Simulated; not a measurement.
**Ionising americium step by step, Am⁷²⁺ to Am⁹⁴⁺**

How much does each further electron of americium cost? Each ion is computed in its NIST ground configuration. Each value is a difference of total energies (Δ-SCF).

The numbers are computed with a radial shooting solver on a logarithmic mesh, Libxc functionals (scalar-relativistic Kohn-Sham, PBE, spin-polarised, spherical densities, finite nucleus; open shells are filled with parallel spins first), except any that are marked as measured or tabulated.

## 1. The atom as given

- element: americium (Z = 95)
- charges: 72 to 94
- first configuration: [Ar] 3d5
- last configuration: 1s1

The outer shells:

Am⁷²⁺
```
[Ar] core
3d [↑ ][↑ ][↑ ][↑ ][↑ ]
```

Am⁹⁴⁺
```
1s [↑ ]
```

## 2. Am⁷²⁺, [Ar] 3d5

Input:

```text
Z 95
configuration [Ar] 3d5
relativity scalar-relativistic
functional pbe,pbe
spin polarised
nucleus finite rms 5.9048 fm
c 137.035999084
```

## 3. Am⁷³⁺, [Ar] 3d4

Changes since step 2:

```diff
@@ -1,3 +1,3 @@
 Z 95
-configuration [Ar] 3d5
+configuration [Ar] 3d4
 relativity scalar-relativistic
```

## 4. Am⁷⁴⁺, [Ar] 3d3

Changes since step 3:

```diff
@@ -1,3 +1,3 @@
 Z 95
-configuration [Ar] 3d4
+configuration [Ar] 3d3
 relativity scalar-relativistic
```

## 5. Am⁷⁵⁺, [Ar] 3d2

Changes since step 4:

```diff
@@ -1,3 +1,3 @@
 Z 95
-configuration [Ar] 3d3
+configuration [Ar] 3d2
 relativity scalar-relativistic
```

## 6. Am⁷⁶⁺, [Ar] 3d1

Changes since step 5:

```diff
@@ -1,3 +1,3 @@
 Z 95
-configuration [Ar] 3d2
+configuration [Ar] 3d1
 relativity scalar-relativistic
```

## 7. Am⁷⁷⁺, [Ar]

Changes since step 6:

```diff
@@ -1,3 +1,3 @@
 Z 95
-configuration [Ar] 3d1
+configuration [Ar]
 relativity scalar-relativistic
```

## 8. Am⁷⁸⁺, [Ne] 3s2 3p5

Changes since step 7:

```diff
@@ -1,3 +1,3 @@
 Z 95
-configuration [Ar]
+configuration [Ne] 3s2 3p5
 relativity scalar-relativistic
```

## 9. Am⁷⁹⁺, [Ne] 3s2 3p4

Changes since step 8:

```diff
@@ -1,3 +1,3 @@
 Z 95
-configuration [Ne] 3s2 3p5
+configuration [Ne] 3s2 3p4
 relativity scalar-relativistic
```

## 10. Am⁸⁰⁺, [Ne] 3s2 3p3

Changes since step 9:

```diff
@@ -1,3 +1,3 @@
 Z 95
-configuration [Ne] 3s2 3p4
+configuration [Ne] 3s2 3p3
 relativity scalar-relativistic
```

## 11. Am⁸¹⁺, [Ne] 3s2 3p2

Changes since step 10:

```diff
@@ -1,3 +1,3 @@
 Z 95
-configuration [Ne] 3s2 3p3
+configuration [Ne] 3s2 3p2
 relativity scalar-relativistic
```

## 12. Am⁸²⁺, [Ne] 3s2 3p1

Changes since step 11:

```diff
@@ -1,3 +1,3 @@
 Z 95
-configuration [Ne] 3s2 3p2
+configuration [Ne] 3s2 3p1
 relativity scalar-relativistic
```

## 13. Am⁸³⁺, [Ne] 3s2

Changes since step 12:

```diff
@@ -1,3 +1,3 @@
 Z 95
-configuration [Ne] 3s2 3p1
+configuration [Ne] 3s2 3p0 4s0
 relativity scalar-relativistic
```

## 14. Am⁸⁴⁺, [Ne] 3s1

Changes since step 13:

```diff
@@ -1,3 +1,3 @@
 Z 95
-configuration [Ne] 3s2 3p0 4s0
+configuration [Ne] 3s1
 relativity scalar-relativistic
```

## 15. Am⁸⁵⁺, [Ne]

Changes since step 14:

```diff
@@ -1,3 +1,3 @@
 Z 95
-configuration [Ne] 3s1
+configuration [Ne]
 relativity scalar-relativistic
```

## 16. Am⁸⁶⁺, [He] 2s2 2p5

Changes since step 15:

```diff
@@ -1,3 +1,3 @@
 Z 95
-configuration [Ne]
+configuration [He] 2s2 2p5
 relativity scalar-relativistic
```

## 17. Am⁸⁷⁺, [He] 2s2 2p4

Changes since step 16:

```diff
@@ -1,3 +1,3 @@
 Z 95
-configuration [He] 2s2 2p5
+configuration [He] 2s2 2p4
 relativity scalar-relativistic
```

## 18. Am⁸⁸⁺, [He] 2s2 2p3

Changes since step 17:

```diff
@@ -1,3 +1,3 @@
 Z 95
-configuration [He] 2s2 2p4
+configuration [He] 2s2 2p3
 relativity scalar-relativistic
```

## 19. Am⁸⁹⁺, [He] 2s2 2p2

Changes since step 18:

```diff
@@ -1,3 +1,3 @@
 Z 95
-configuration [He] 2s2 2p3
+configuration [He] 2s2 2p2
 relativity scalar-relativistic
```

## 20. Am⁹⁰⁺, [He] 2s2 2p1

Changes since step 19:

```diff
@@ -1,3 +1,3 @@
 Z 95
-configuration [He] 2s2 2p2
+configuration [He] 2s2 2p1 3s0 3p0
 relativity scalar-relativistic
```

## 21. Am⁹¹⁺, [He] 2s2

Input:

```text
Z 95
configuration [He] 2s2
relativity scalar-relativistic
functional pbe,pbe
spin polarised
nucleus finite rms 5.9048 fm
c 137.035999084
```

## 22. Am⁹²⁺, [He] 2s1

Changes since step 21:

```diff
@@ -1,3 +1,3 @@
 Z 95
-configuration [He] 2s2
+configuration [He] 2s1
 relativity scalar-relativistic
```

## 23. Am⁹³⁺, [He]

Changes since step 22:

```diff
@@ -1,3 +1,3 @@
 Z 95
-configuration [He] 2s1
+configuration [He]
 relativity scalar-relativistic
```

## 24. Am⁹⁴⁺, 1s1

Changes since step 23:

```diff
@@ -1,3 +1,3 @@
 Z 95
-configuration [He]
+configuration 1s1 2s0 2p0
 relativity scalar-relativistic
```

Q: Predict the outcome of this session. Wanted: for each run, species; configuration; Δ-SCF; −ε(HOMO); NIST; error.

The runs gave:

```tsv
species	configuration	Δ-SCF (eV)	−ε(HOMO) (eV)	NIST (eV)	error (%)
Am⁷²⁺	[Ar] 3d5	9080.5	8993.9	8950 (theory)	+1.5
Am⁷³⁺	[Ar] 3d4	9265.1	9178.1	9380 (theory)	-1.2
Am⁷⁴⁺	[Ar] 3d3	9450.5	9363.1	9560 (theory)	-1.1
Am⁷⁵⁺	[Ar] 3d2	9636.5	9548.8	9770 (theory)	-1.4
Am⁷⁶⁺	[Ar] 3d1	9822.8	9735.0	9960 (theory)	-1.4
Am⁷⁷⁺	[Ar]	10810.0	10735.4	10490 (theory)	+3.1
Am⁷⁸⁺	[Ne] 3s2 3p5	10974.9	10900.7	10650 (theory)	+3.1
Am⁷⁹⁺	[Ne] 3s2 3p4	11136.8	11064.0	10830 (theory)	+2.8
Am⁸⁰⁺	[Ne] 3s2 3p3	11350.8	11273.5	11000 (theory)	+3.2
Am⁸¹⁺	[Ne] 3s2 3p2	11518.7	11441.7	12400 (theory)	-7.1
Am⁸²⁺	[Ne] 3s2 3p1	11683.5	11608.0	12600 (theory)	-7.3
Am⁸³⁺	[Ne] 3s2	13054.2	12980.1	13000 (theory)	+0.4
Am⁸⁴⁺	[Ne] 3s1	13241.5	13166.1	13190 (theory)	+0.4
Am⁸⁵⁺	[Ne]	28294	28086	27110 (theory)	+4.4
Am⁸⁶⁺	[He] 2s2 2p5	28742	28535	27550 (theory)	+4.3
Am⁸⁷⁺	[He] 2s2 2p4	29182	28979	28040 (theory)	+4.1
Am⁸⁸⁺	[He] 2s2 2p3	29773	29556	28500 (theory)	+4.5
Am⁸⁹⁺	[He] 2s2 2p2	30232	30016	33700 (theory)	-10.3
Am⁹⁰⁺	[He] 2s2 2p1	30682	30471	34300 (theory)	-10.5
Am⁹¹⁺	[He] 2s2	35182	35003	35100 (theory)	+0.2
Am⁹²⁺	[He] 2s1	35659	35474	35549 (theory)	+0.3
Am⁹³⁺	[He]	140432	139695	139770 (theory)	+0.5
Am⁹⁴⁺	1s1	142459	141716	142154 (theory)	+0.2
```

What this shows: Reference values: NIST Atomic Spectra Database (exp. measured, semi-emp. semi-empirical, theory a theoretical value adopted there). The steepest step, after dividing by the final charge, comes at Am⁹³⁺ in [He], where the value goes from 35659 to 140432 eV. There the highest level belongs to another shell. Minus the highest eigenvalue gives 99 to 99 % of the Δ-SCF value along the ladder. Open shells are spherical and high-spin; term and fine-structure splittings are not resolved. Spin-orbit splitting is averaged out at the scalar-relativistic level.

Time and hardware: 23 timed runs behind this took 0.04 to 0.14 s of wall time each (median 0.11 s), on one thread (processor not recorded).
